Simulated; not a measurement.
# CaPd3O4: relaxation and properties, part 2 of 2

The task, for CaPd3O4: relax cell and atoms and see whether it has a gap, which orbitals make up the states near it and how charge is shared.

DFT r2SCAN, scalar-relativistic, plane waves, PAW. Earlier steps stand in the parts before.

## Step 4: Static run: bands, density of states and charges

Contents of input.yaml:

```yaml
crystal:
  lattice:
    - [5.7616268758, 0.0, 0.0]
    - [0.0, 5.7616268758, 0.0]
    - [0.0, 0.0, 5.7616268758]
  atoms:
    - { symbol: Ca, position: [0.0, 0.0, 0.0] }
    - { symbol: Ca, position: [0.5, 0.5, 0.5] }
    - { symbol: Pd, position: [0.25, 0.0, 0.5] }
    - { symbol: Pd, position: [0.5, 0.75, 0.0] }
    - { symbol: Pd, position: [0.75, 0.0, 0.5] }
    - { symbol: Pd, position: [0.5, 0.25, 0.0] }
    - { symbol: Pd, position: [0.0, 0.5, 0.75] }
    - { symbol: Pd, position: [0.0, 0.5, 0.25] }
    - { symbol: O, position: [0.25, 0.25, 0.25] }
    - { symbol: O, position: [0.25, 0.75, 0.75] }
    - { symbol: O, position: [0.75, 0.75, 0.25] }
    - { symbol: O, position: [0.75, 0.25, 0.75] }
    - { symbol: O, position: [0.75, 0.75, 0.75] }
    - { symbol: O, position: [0.75, 0.25, 0.25] }
    - { symbol: O, position: [0.25, 0.25, 0.75] }
    - { symbol: O, position: [0.25, 0.75, 0.25] }
basis:
  ecutwfc: 500
kpoints:
  mp_grid: { grid: [6, 6, 6] }
  band_path:
    path:
      - [[0.0, 0.0, 0.0], [0.0, 0.5, 0.0], [0.5, 0.5, 0.0], [0.0, 0.0, 0.0], [0.5, 0.5, 0.5], [0.0, 0.5, 0.0]]
      - [[0.5, 0.5, 0.5], [0.5, 0.5, 0.0]]
    npoints: 10
hamiltonian:
  xc: r2scan
scf:
  occupations: { method: gaussian, width: 0.1 }
  n_extra_bands: 40
output:
  forces: true
  stress: true
  eigenvalues: true
  populations: true
  dos: { projected: true, de: 0.02, nscf_kmesh: { grid: [9, 9, 9] } }
  bader: false
  write_density: true
  write_potential: true
  elf: true
  volumetric_format: npy
```

Run with:

```bash
dft run input.yaml --threads 8 --pin off --max-ram 22528MiB --backend cpu --events-out ev --progress --plain --runs-dir out
```

Standard output:

```text
Warning: RAYON_NUM_THREADS=8 ignored (pool sized by the plan → 8); use --threads N
scf.n_extra_bands = 40 over 88 filled bands (N_el = 176.0): the run solves 128 bands
Engine: dft, aarch64-unknown-linux-gnu
Pseudopotentials: kind: paw
Pseudopotential: Ca, paw, valence charge 10, recommended cutoff 500 eV (meta_gga), Ca.paw
Pseudopotential: Pd, paw, valence charge 18, recommended cutoff 500 eV (meta_gga), Pd.paw
Pseudopotential: O, paw, valence charge 6, recommended cutoff 500 eV (meta_gga), O.paw
Functional definition: r2SCAN
  parameter k0 = 0.174
  parameter k1 = 0.065
  parameter a1 = 4.9479
  exchange = r2scan_x(k0 = k0, k1 = k1, a1 = a1)
  correlation = r2scan_c
Crystal: 16 atoms, lattice volume = 191.265 Å³
Basis set: ecut = 500 eV, 4945 PW (Γ), exchange–correlation on 180×180×180 points (64 copies of the dense FFT grid, shifted against one another)
Bands: 128, of which v1, the nominal top of the filled ones, is band 88 counted from 1 (87 counted from 0)
Symmetry: 48 space group operations
Space group: Pm-3n (ITA 223), of the structure as read, at distance tolerance 5.8e-5 Å
k-points: 20 of 216
Non-local potential: Ca, projectors of the file, l = 0: 3, l = 1: 2, l = 2: 2
Non-local potential: Pd, projectors of the file, l = 0: 2, l = 1: 2, l = 2: 2, l = 3: 1
Non-local potential: O, projectors of the file, l = 0: 2, l = 1: 2, l = 2: 1
PAW form: soft (Blöchl's): semilocal exchange-correlation on the pseudo side does not see the compensation charge
PAW frozen core: Ca, regenerated for the run's functional (the file was generated under x = pbe(κ = 0.804, μ = 0.2195149727645171), c = pbe(β = 0.06672455060314922))
PAW frozen core: Pd, regenerated for the run's functional (the file was generated under x = pbe(κ = 0.804, μ = 0.2195149727645171), c = pbe(β = 0.06672455060314922))
PAW frozen core: O, regenerated for the run's functional (the file was generated under x = pbe(κ = 0.804, μ = 0.2195149727645171), c = pbe(β = 0.06672455060314922))
PAW one-centre angular grid: Ca, 302 points (default); XC on 160 Gauss nodes
PAW one-centre angular grid: Pd, 590 points (default); XC on 160 Gauss nodes
PAW one-centre angular grid: O, 302 points (default); XC on 160 Gauss nodes
Initial density: superposition of atomic densities (neutral atoms: chi_scale 0, normalization atom), corrected by the library's trained network
Initial wavefunctions: pseudopotential atomic-orbital guess
Functional: x = r2scan, c = r2scan; τ floored in thin density (d = 2e-4 eV/Å³)
SCF iter   1: F=—  HF=-50107.043108 eV  |F-HF|=—  |Δ(HF+E_count)|=         —  Δρ=1.37e-2  dr2=2.27e-1  dr2_τ=7.46e-1  ethr=1.77e-3  ⟨swp⟩=5.4  Hψ=10345  notcnv=0  defer=404
preconditioner: auto → Kerker (q_TF=auto, 2.691 Å⁻¹)  [metal: Δε(μ)=0.061 eV  Ē_g=16.354 eV  σ=0.100 eV  W_gap=0.31  n_scr=80 (ndim 8)  ℏωp=29.9 eV  f_vac=0.000  D(μ)=2.36/eV (n_scr^D=6)]
SCF iter   2: F=—  HF=-50107.299610 eV  |F-HF|=—  |Δ(HF+E_count)|=   2.57e-1  Δρ=7.22e-3  dr2=4.96e-2  dr2_τ=7.26e-3  ethr=1.29e-4  ⟨swp⟩=2.0  Hψ=4215  notcnv=0  defer=665
SCF iter   3: F=—  HF=-50107.296345 eV  |F-HF|=—  |Δ(HF+E_count)|=   3.26e-3  Δρ=2.16e-3  dr2=9.64e-3  dr2_τ=6.01e-4  ethr=2.82e-5  ⟨swp⟩=1.9  Hψ=2718  notcnv=0  defer=665
SCF iter   4: F=—  HF=-50107.294495 eV  |F-HF|=—  |Δ(HF+E_count)|=   1.85e-3  Δρ=6.43e-4  dr2=7.19e-4  dr2_τ=8.33e-5  ethr=5.48e-6  ⟨swp⟩=2.0  Hψ=2928  notcnv=0  defer=665
SCF iter   5: F=—  HF=-50107.294570 eV  |F-HF|=—  |Δ(HF+E_count)|=   7.52e-5  Δρ=2.85e-4  dr2=1.91e-4  dr2_τ=1.93e-5  ethr=4.08e-7  ⟨swp⟩=2.0  Hψ=2876  notcnv=0  defer=665
SCF iter   6: F=—  HF=-50107.294541 eV  |F-HF|=—  |Δ(HF+E_count)|=   2.96e-5  Δρ=9.35e-5  dr2=1.88e-5  dr2_τ=9.11e-7  ethr=1.09e-7  ⟨swp⟩=2.0  Hψ=2962  notcnv=0  defer=665
SCF iter   7: F=—  HF=-50107.294365 eV  |F-HF|=—  |Δ(HF+E_count)|=   1.76e-4  Δρ=3.15e-5  dr2=4.19e-6  dr2_τ=1.23e-7  ethr=1.07e-8  ⟨swp⟩=2.0  Hψ=2941  notcnv=0  defer=665
SCF iter   8: F=—  HF=-50107.294364 eV  |F-HF|=—  |Δ(HF+E_count)|=   9.32e-7  Δρ=1.15e-5  dr2=3.31e-7  dr2_τ=1.44e-8  ethr=2.38e-9  ⟨swp⟩=2.0  Hψ=3121  notcnv=0  defer=665
SCF iter   9: F=-50107.294364 eV  HF=-50107.294364 eV  |F-HF|=1.43e-9  |Δ(HF+E_count)|=   3.43e-9  Δρ=2.05e-6  dr2=8.80e-9  dr2_τ=5.61e-10  ethr=5.68e-11  ⟨swp⟩=16.0  Hψ=19260  notcnv=0
SCF 1 converged in 9 iterations: F = -50107.294364 eV  dr2 = 8.80e-9
NSCF: frozen V_eff on 62 k-points
NSCF: frozen V_eff on 35 k-points
SCF converged after 9 iterations
Free energy (F): -50107.294364 eV
Harris-Foulkes:  -50107.294364 eV  (|F-HF|=1.43e-9)
Internal energy: -50107.282307 eV  (E = F + TS)
E sigma→0 (E₀):  -50107.288335 eV
Entropy (-TS):   -0.012057 eV (-0.754 meV/atom)
Fermi energy:    13.737662 eV
--- Per-component energies (eV) ---
  E_band       = -1625.526987
  E_kinetic    = 5041.043053
  E_local      = -16443.713173  (includes V_loc(G=0)·N_el)
  E_nonlocal   = 1815.034888
  E_hartree    = 6448.307243
  E_xc         = -1819.374220
  E_vxc        = -2620.404577  (∫ρ·V_xc dr)
  E_paw        = -25633.021299  (= ΣΔE_a)
  E_vpaw       = -2491.546858  (= ΣTr[D̂ρ^β])
  E_aug_tail   = 0.007751  (compensation charges beyond the density's cutoff)
  E_vtau       = 177.434273  (kinetic-family band-sum trace: ∫τ·v_τ [+ j·A + Jᵃ·Aᵃ] dr)
  E_ewald      = -19512.157171
  E_core_change = -3.409377  (= ΣΔE_core)
  E_smearing   = -0.012057  (= −TS)
  E_closure    = 0.000000  (closes the sum)
  Σ components = -50107.294364   (vs F -50107.294364, Δ=0.00e0)
--- Forces (eV/Å), atoms counted from 1 ---
  atom   1  Ca     0.00000000     0.00000000    -0.00000000
  atom   2  Ca     0.00000000     0.00000000     0.00000000
  atom   3  Pd    -0.00000000     0.00000000     0.00000000
  atom   4  Pd    -0.00000000     0.00000000     0.00000000
  atom   5  Pd    -0.00000000    -0.00000000     0.00000000
  atom   6  Pd     0.00000000     0.00000000     0.00000000
  atom   7  Pd     0.00000000     0.00000000    -0.00000000
  atom   8  Pd     0.00000000     0.00000000     0.00000000
  atom   9  O      0.00000000     0.00000000    -0.00000000
  atom  10  O      0.00000000     0.00000000     0.00000000
  atom  11  O      0.00000000    -0.00000000     0.00000000
  atom  12  O      0.00000000    -0.00000000     0.00000000
  atom  13  O     -0.00000000     0.00000000    -0.00000000
  atom  14  O      0.00000000     0.00000000     0.00000000
  atom  15  O      0.00000000     0.00000000    -0.00000000
  atom  16  O      0.00000000    -0.00000000     0.00000000
  max |Σ_I F_I| component: 1.12e-17 eV/Å
--- Stress (GPa, compression-positive) ---
        0.002331       0.000000      -0.000000
        0.000000       0.002331       0.000000
        0.000000       0.000000       0.002331
  P = ⅓ Tr σ = 0.0023 GPa (0.023 kbar)
--- Band table (eV; the first three rows and the last of 20) ---
  k-point 0: bands = ["-73.5760", "-73.5743", "-73.5743", "-73.5651", "-73.5651", "-73.5651", "-38.6759", "-38.6759", "-38.6759", "-38.6579", "-38.6579", "-38.6579", "-38.6531", "-38.6531", "-38.6531", "-38.6479", "-38.6479", "-38.6479", "-38.1283", "-38.1283", "-38.1225", "-37.9926", "-37.9926", "-37.9926", "-27.6113", "-27.6085", "-8.1885", "-8.1885", "-8.1885", "-7.8353", "-7.8353", "-7.8353", "-6.9621", "-6.0832", "-6.0106", "-6.0106", "-6.0106", "-5.7778", "-5.7778", "-5.7778", "6.1693", "6.1693", "6.6239", "6.9230", "6.9230", "6.9230", "7.0308", "7.0308", "7.4317", "7.4317", "7.4317", "7.5664", "7.5664", "7.5664", "8.7066", "8.7066", "8.7066", "9.4746", "9.4936", "9.4936", "9.8425", "9.8425", "9.8425", "10.3884", "10.3884", "10.3884", "10.5507", "10.5507", "10.5507", "10.8490", "10.8490", "10.8490", "10.8929", "10.8929", "11.1287", "11.5927", "11.5927", "11.5927", "12.4728", "12.4728", "12.4728", "12.5556", "12.5556", "12.5556", "12.8287", "12.9273", "13.8229", "13.8229", "13.8229", "15.6983", "15.6983", "15.6983", "16.3267", "16.3267", "16.5434", "16.6105", "16.6105", "19.6480", "19.6480", "19.8789", "19.8789", "19.8789", "20.5635", "20.9254", "20.9254", "20.9254", "21.3552", "21.3552", "21.6354", "21.6354", "21.6354", "23.0000", "23.0000", "23.3399", "26.0902", "26.0902", "26.0902", "26.7874", "26.7874", "26.7874", "26.8967", "26.8967", "26.8967", "28.0870", "28.5145", "28.5145", "28.5145", "30.0149"]
  k-point 1: bands = ["-73.5758", "-73.5744", "-73.5739", "-73.5658", "-73.5651", "-73.5651", "-38.6761", "-38.6761", "-38.6744", "-38.6585", "-38.6585", "-38.6572", "-38.6546", "-38.6518", "-38.6518", "-38.6485", "-38.6483", "-38.6483", "-38.1280", "-38.1255", "-38.1166", "-38.0016", "-37.9926", "-37.9926", "-27.6110", "-27.6087", "-8.1787", "-8.1673", "-8.1673", "-7.8892", "-7.8612", "-7.8612", "-6.8571", "-6.0784", "-6.0224", "-6.0224", "-6.0154", "-5.8486", "-5.7600", "-5.7600", "6.1924", "6.2608", "6.6601", "6.8692", "6.8692", "6.9264", "6.9801", "7.0032", "7.3188", "7.3188", "7.4054", "7.7732", "7.9007", "7.9007", "8.5337", "8.5337", "8.7416", "9.2969", "9.4997", "9.5076", "9.7210", "9.7210", "9.8517", "10.2490", "10.2746", "10.2746", "10.5451", "10.7213", "10.7213", "10.8115", "10.9189", "10.9235", "10.9448", "10.9448", "11.0728", "11.6704", "11.6704", "11.6955", "12.2699", "12.4144", "12.4144", "12.5271", "12.5271", "12.5332", "12.7780", "13.2275", "13.3274", "13.7890", "13.7890", "15.5042", "15.6525", "15.6525", "16.3342", "16.3411", "16.7864", "16.8541", "17.0412", "19.5626", "19.6086", "19.8973", "19.9530", "19.9530", "20.0316", "20.7048", "20.9234", "20.9234", "21.1286", "21.5375", "21.7488", "21.8046", "21.8046", "22.8927", "23.4836", "23.5189", "25.7661", "25.7661", "26.3289", "26.5291", "26.6815", "26.6815", "26.7846", "26.7846", "27.0388", "28.7669", "28.8961", "28.9252", "28.9252", "30.0312"]
  k-point 2: bands = ["-73.5753", "-73.5746", "-73.5723", "-73.5676", "-73.5651", "-73.5651", "-38.6766", "-38.6766", "-38.6702", "-38.6589", "-38.6589", "-38.6588", "-38.6554", "-38.6504", "-38.6501", "-38.6501", "-38.6491", "-38.6491", "-38.1273", "-38.1255", "-38.0929", "-38.0262", "-37.9926", "-37.9926", "-27.6104", "-27.6091", "-8.1463", "-8.1082", "-8.1082", "-7.9935", "-7.9294", "-7.9294", "-6.6101", "-6.0651", "-6.0431", "-6.0418", "-6.0418", "-6.0288", "-5.7287", "-5.7287", "6.2454", "6.3239", "6.7464", "6.7464", "6.8155", "6.8758", "6.9856", "7.1845", "7.3365", "7.4420", "7.4420", "8.1058", "8.1058", "8.1624", "8.4336", "8.4336", "8.5962", "8.7410", "9.5204", "9.5223", "9.5223", "9.5463", "9.9252", "9.9641", "9.9641", "10.5381", "10.5397", "10.5515", "10.7496", "10.9383", "10.9383", "10.9799", "11.1405", "11.1988", "11.1988", "11.8230", "11.8540", "11.8540", "12.0502", "12.2769", "12.3083", "12.3083", "12.4376", "12.4376", "12.5455", "12.7554", "13.6988", "13.6988", "13.7527", "14.9990", "15.5655", "15.5655", "16.3634", "16.3695", "17.3849", "17.4833", "17.7665", "19.0029", "19.3207", "19.4491", "20.1575", "20.1575", "20.2547", "20.4062", "20.6569", "20.7666", "20.7666", "21.2607", "22.0705", "22.3847", "22.3847", "22.6571", "23.9175", "24.6472", "24.8747", "24.8747", "25.8181", "26.6164", "26.6164", "26.7725", "26.7725", "27.3048", "27.5065", "29.2167", "29.3651", "29.3651", "29.4528", "29.8857"]
  k-point 19: bands = ["-73.5700", "-73.5700", "-73.5700", "-73.5700", "-73.5700", "-73.5700", "-38.6744", "-38.6744", "-38.6586", "-38.6586", "-38.6586", "-38.6586", "-38.6586", "-38.6586", "-38.6509", "-38.6509", "-38.6509", "-38.6509", "-38.0597", "-38.0597", "-38.0597", "-38.0597", "-38.0597", "-38.0597", "-27.6094", "-27.6094", "-8.0490", "-8.0490", "-8.0490", "-8.0490", "-8.0490", "-8.0490", "-6.0594", "-6.0594", "-6.0594", "-6.0594", "-6.0594", "-6.0594", "-5.9508", "-5.9508", "6.4548", "6.4548", "6.4548", "6.4548", "6.4548", "6.4548", "8.2359", "8.2359", "8.2359", "8.2359", "8.2359", "8.2359", "8.5484", "8.5484", "8.5735", "8.5735", "8.5735", "8.5735", "8.7242", "8.7242", "8.7242", "8.7242", "8.7242", "8.7242", "10.7821", "10.7821", "10.7821", "10.7821", "10.7821", "10.7821", "11.6934", "11.6934", "11.6934", "11.6934", "11.7693", "11.7693", "11.7693", "11.7693", "11.7693", "11.7693", "12.1629", "12.1629", "12.1629", "12.1629", "12.1629", "12.1629", "12.2473", "12.2473", "14.8697", "14.8697", "14.8697", "14.8697", "14.8697", "14.8697", "19.4369", "19.4369", "19.4369", "19.4369", "20.0474", "20.0474", "20.0474", "20.0474", "20.0474", "20.0474", "20.8617", "20.8617", "20.8617", "20.8617", "20.8617", "20.8617", "22.2692", "22.2692", "26.8086", "26.8086", "26.8086", "26.8086", "26.8086", "26.8086", "28.1418", "28.1418", "28.1418", "28.1418", "28.1418", "28.1418", "28.9523", "28.9523", "28.9523", "28.9523"]
--- Löwdin populations: 16 sites ---
  site symbol       q [e]
     0     Ca      8.5272
     1     Ca      8.5272
     2     Pd     16.7546
     3     Pd     16.7546
     4     Pd     16.7546
     5     Pd     16.7546
     6     Pd     16.7546
     7     Pd     16.7546
     8      O      7.0507
     9      O      7.0507
    10      O      7.0507
    11      O      7.0507
    12      O      7.0507
    13      O      7.0507
    14      O      7.0507
    15      O      7.0507
  spilling = 0.011434 (of n_electrons = 176.000000)
```

Wall time 44 s (8 threads of Arm Neoverse V1, shared host); peak memory 2.3 GiB.

Per atom:

```tsv
atom	Löwdin electrons
Ca1	8.53
Ca2	8.53
Pd3	16.75
Pd4	16.75
Pd5	16.75
Pd6	16.75
Pd7	16.75
Pd8	16.75
O9	7.05
O10	7.05
O11	7.05
O12	7.05
O13	7.05
O14	7.05
O15	7.05
O16	7.05
```

The Löwdin counts miss 2.01 of the 176 electrons, which the atomic orbitals do not span, so they are no charges.

bands.tsv at the labelled points (eV, zero at the Fermi level; the bands nearest the Fermi level):

| point | band 85 | band 86 | band 87 | band 88 | band 89 | band 90 | band 91 | band 92 |
| --- | --- | --- | --- | --- | --- | --- | --- | --- |
| Γ | -0.91 | -0.81 | 0.09 | 0.09 | 0.09 | 1.96 | 1.96 | 1.96 |
| X | -1.11 | -1.11 | -0.10 | -0.10 | 0.63 | 0.63 | 1.79 | 1.79 |
| M | -1.12 | -1.01 | -0.89 | -0.74 | 0.44 | 0.90 | 1.48 | 1.77 |
| Γ | -0.91 | -0.81 | 0.09 | 0.09 | 0.09 | 1.96 | 1.96 | 1.96 |
| R | -1.57 | -1.57 | -1.49 | -1.49 | 1.13 | 1.13 | 1.13 | 1.13 |
| X | -1.11 | -1.11 | -0.10 | -0.10 | 0.63 | 0.63 | 1.79 | 1.79 |
| R | -1.57 | -1.57 | -1.49 | -1.49 | 1.13 | 1.13 | 1.13 | 1.13 |
| M | -1.12 | -1.01 | -0.89 | -0.74 | 0.44 | 0.90 | 1.48 | 1.77 |

Counts of states by energy window (eV from the Fermi level), total and by projection:

```csv
from,to,total,Pd 4d,O 2p
-7,-6,13.38,4.77,8.23
-6,-5,11.97,3.47,8.02
-5,-4,12.45,4.65,7.31
-4,-3,9.74,5.80,3.65
-3,-2,18.14,14.98,2.64
-2,-1,18.28,12.07,5.49
-1,0,4.57,3.22,0.96
0,1,3.08,1.85,0.90
1,2,5.53,2.88,2.17
2,3,3.40,1.64,1.63
3,4,1.05,0.07,0.05
4,5,3.40,0.18,0.23
5,6,7.65,0.20,0.38
```

Below -7 eV lie 87 or so more states.

Density in a lattice plane of the grid's cell (edges 5.76 and 5.76 Å, at 0.250 of the third edge), which holds Pd and O.

Values in e/Å³, 12 rows by 12 columns:
```
 0.08  0.11  0.25  0.43  0.62  3.38  8.37  3.38  0.62  0.43  0.25  0.11
 0.13  0.29  1.38  3.19  1.48  0.60  0.86  0.60  1.48  3.19  1.38  0.29
 0.15  0.43  3.19  7.13  3.16  0.40  0.16  0.40  3.16  7.13  3.19  0.43
 0.11  0.25  1.27  3.16  1.41  0.24  0.09  0.24  1.41  3.16  1.27  0.25
 0.07  0.10  0.24  0.40  0.27  0.11  0.07  0.11  0.27  0.40  0.24  0.10
 0.05  0.07  0.12  0.16  0.13  0.08  0.07  0.08  0.13  0.16  0.12  0.07
 0.07  0.10  0.24  0.40  0.27  0.11  0.07  0.11  0.27  0.40  0.24  0.10
 0.11  0.25  1.27  3.16  1.41  0.24  0.09  0.24  1.41  3.16  1.27  0.25
 0.15  0.43  3.19  7.13  3.16  0.40  0.16  0.40  3.16  7.13  3.19  0.43
 0.13  0.29  1.38  3.19  1.48  0.60  0.86  0.60  1.48  3.19  1.38  0.29
 0.08  0.11  0.25  0.43  0.62  3.38  8.37  3.38  0.62  0.43  0.25  0.11
 0.07  0.06  0.08  0.15  0.88  8.91 13.52  8.91  0.88  0.15  0.08  0.06
```
Columns run along the first of these edges and rows up along the second, over one cell in 12 and 12 even steps from the bottom left corner. Atoms in the plane (fractional): Pd at (0.50, 0.00), O at (0.25, 0.25), O at (0.75, 0.75), O at (0.75, 0.25), O at (0.25, 0.75).

ELF in the same plane.

Values, 12 rows by 12 columns:
```
0.04 0.10 0.39 0.44 0.20 0.34 0.56 0.34 0.20 0.44 0.39 0.10
0.07 0.36 0.82 0.79 0.75 0.17 0.31 0.17 0.75 0.79 0.82 0.36
0.07 0.44 0.79 0.35 0.77 0.44 0.07 0.44 0.77 0.35 0.79 0.44
0.06 0.26 0.72 0.77 0.82 0.39 0.04 0.39 0.82 0.77 0.72 0.26
0.04 0.07 0.25 0.44 0.35 0.09 0.02 0.09 0.35 0.44 0.25 0.07
0.03 0.04 0.06 0.07 0.07 0.04 0.03 0.04 0.07 0.07 0.06 0.04
0.04 0.07 0.25 0.44 0.35 0.09 0.02 0.09 0.35 0.44 0.25 0.07
0.06 0.26 0.72 0.77 0.82 0.39 0.04 0.39 0.82 0.77 0.72 0.26
0.07 0.44 0.79 0.35 0.77 0.44 0.07 0.44 0.77 0.35 0.79 0.44
0.07 0.36 0.82 0.79 0.75 0.17 0.31 0.17 0.75 0.79 0.82 0.36
0.04 0.10 0.39 0.44 0.20 0.34 0.56 0.34 0.20 0.44 0.39 0.10
0.03 0.02 0.04 0.07 0.34 0.60 0.24 0.60 0.34 0.07 0.04 0.02
```
Columns run along the first of these edges and rows up along the second, over one cell in 12 and 12 even steps from the bottom left corner. Atoms in the plane (fractional): Pd at (0.50, 0.00), O at (0.25, 0.25), O at (0.75, 0.75), O at (0.75, 0.25), O at (0.25, 0.75).

Both are smooth fields of the valence electrons: close to the nuclei they are not physical.

Maxima of ELF outside the ion cores: 0.88 in the shell around O, 0.6 Å from O.

## Step 5: Summary of results

What follows sums up all 2 parts. Changes of volume or cell count from the first structure of part 1.

| quantity | value |
| --- | --- |
| relaxed cell | a = 5.762 Å, b = 5.762 Å, c = 5.762 Å, α = 90.00°, β = 90.00°, γ = 90.00° |
| space group (0.01 Å) | Pm-3n (No. 223) |
| volume | 11.95 Å³/atom |
| formation energy (elements from runs with the same settings, not shown) | -1.35 eV/atom |
| gap | none (metal) |
| states at the Fermi level | 0.39 per eV per cell |

The cell grew by 0.8 % in volume on relaxing. A measured lattice constant a of CaPd3O4 is 5.747 Å (powder; quoted in “Bonding and Electronic Nature of the Anionic Framework in LaPd3S4”, 2022, arxiv:2207.03387); the calculated 5.762 Å misses it by +0.3 %. That is the cell relaxed with r2SCAN, without thermal expansion or zero-point motion. There is no gap at this level. Of the projected weight within 0.25 eV of the Fermi level, the largest part is Pd 4d (76 %). A measured gap of CaPd3O4 is 0.25 eV (from transport; ceramic; quoted in “Electron-phonon coupling in APd3O4: A = Ca, Sr, and Sr0.85Li0.15”, 2020, arxiv:2010.08813); the calculated 0.00 eV misses it by -0.25 eV. It is a Kohn-Sham gap, without temperature or zero-point motion. CaPd3O4 is measured to have a gap, so the metal found with r2SCAN is a failure of that level.
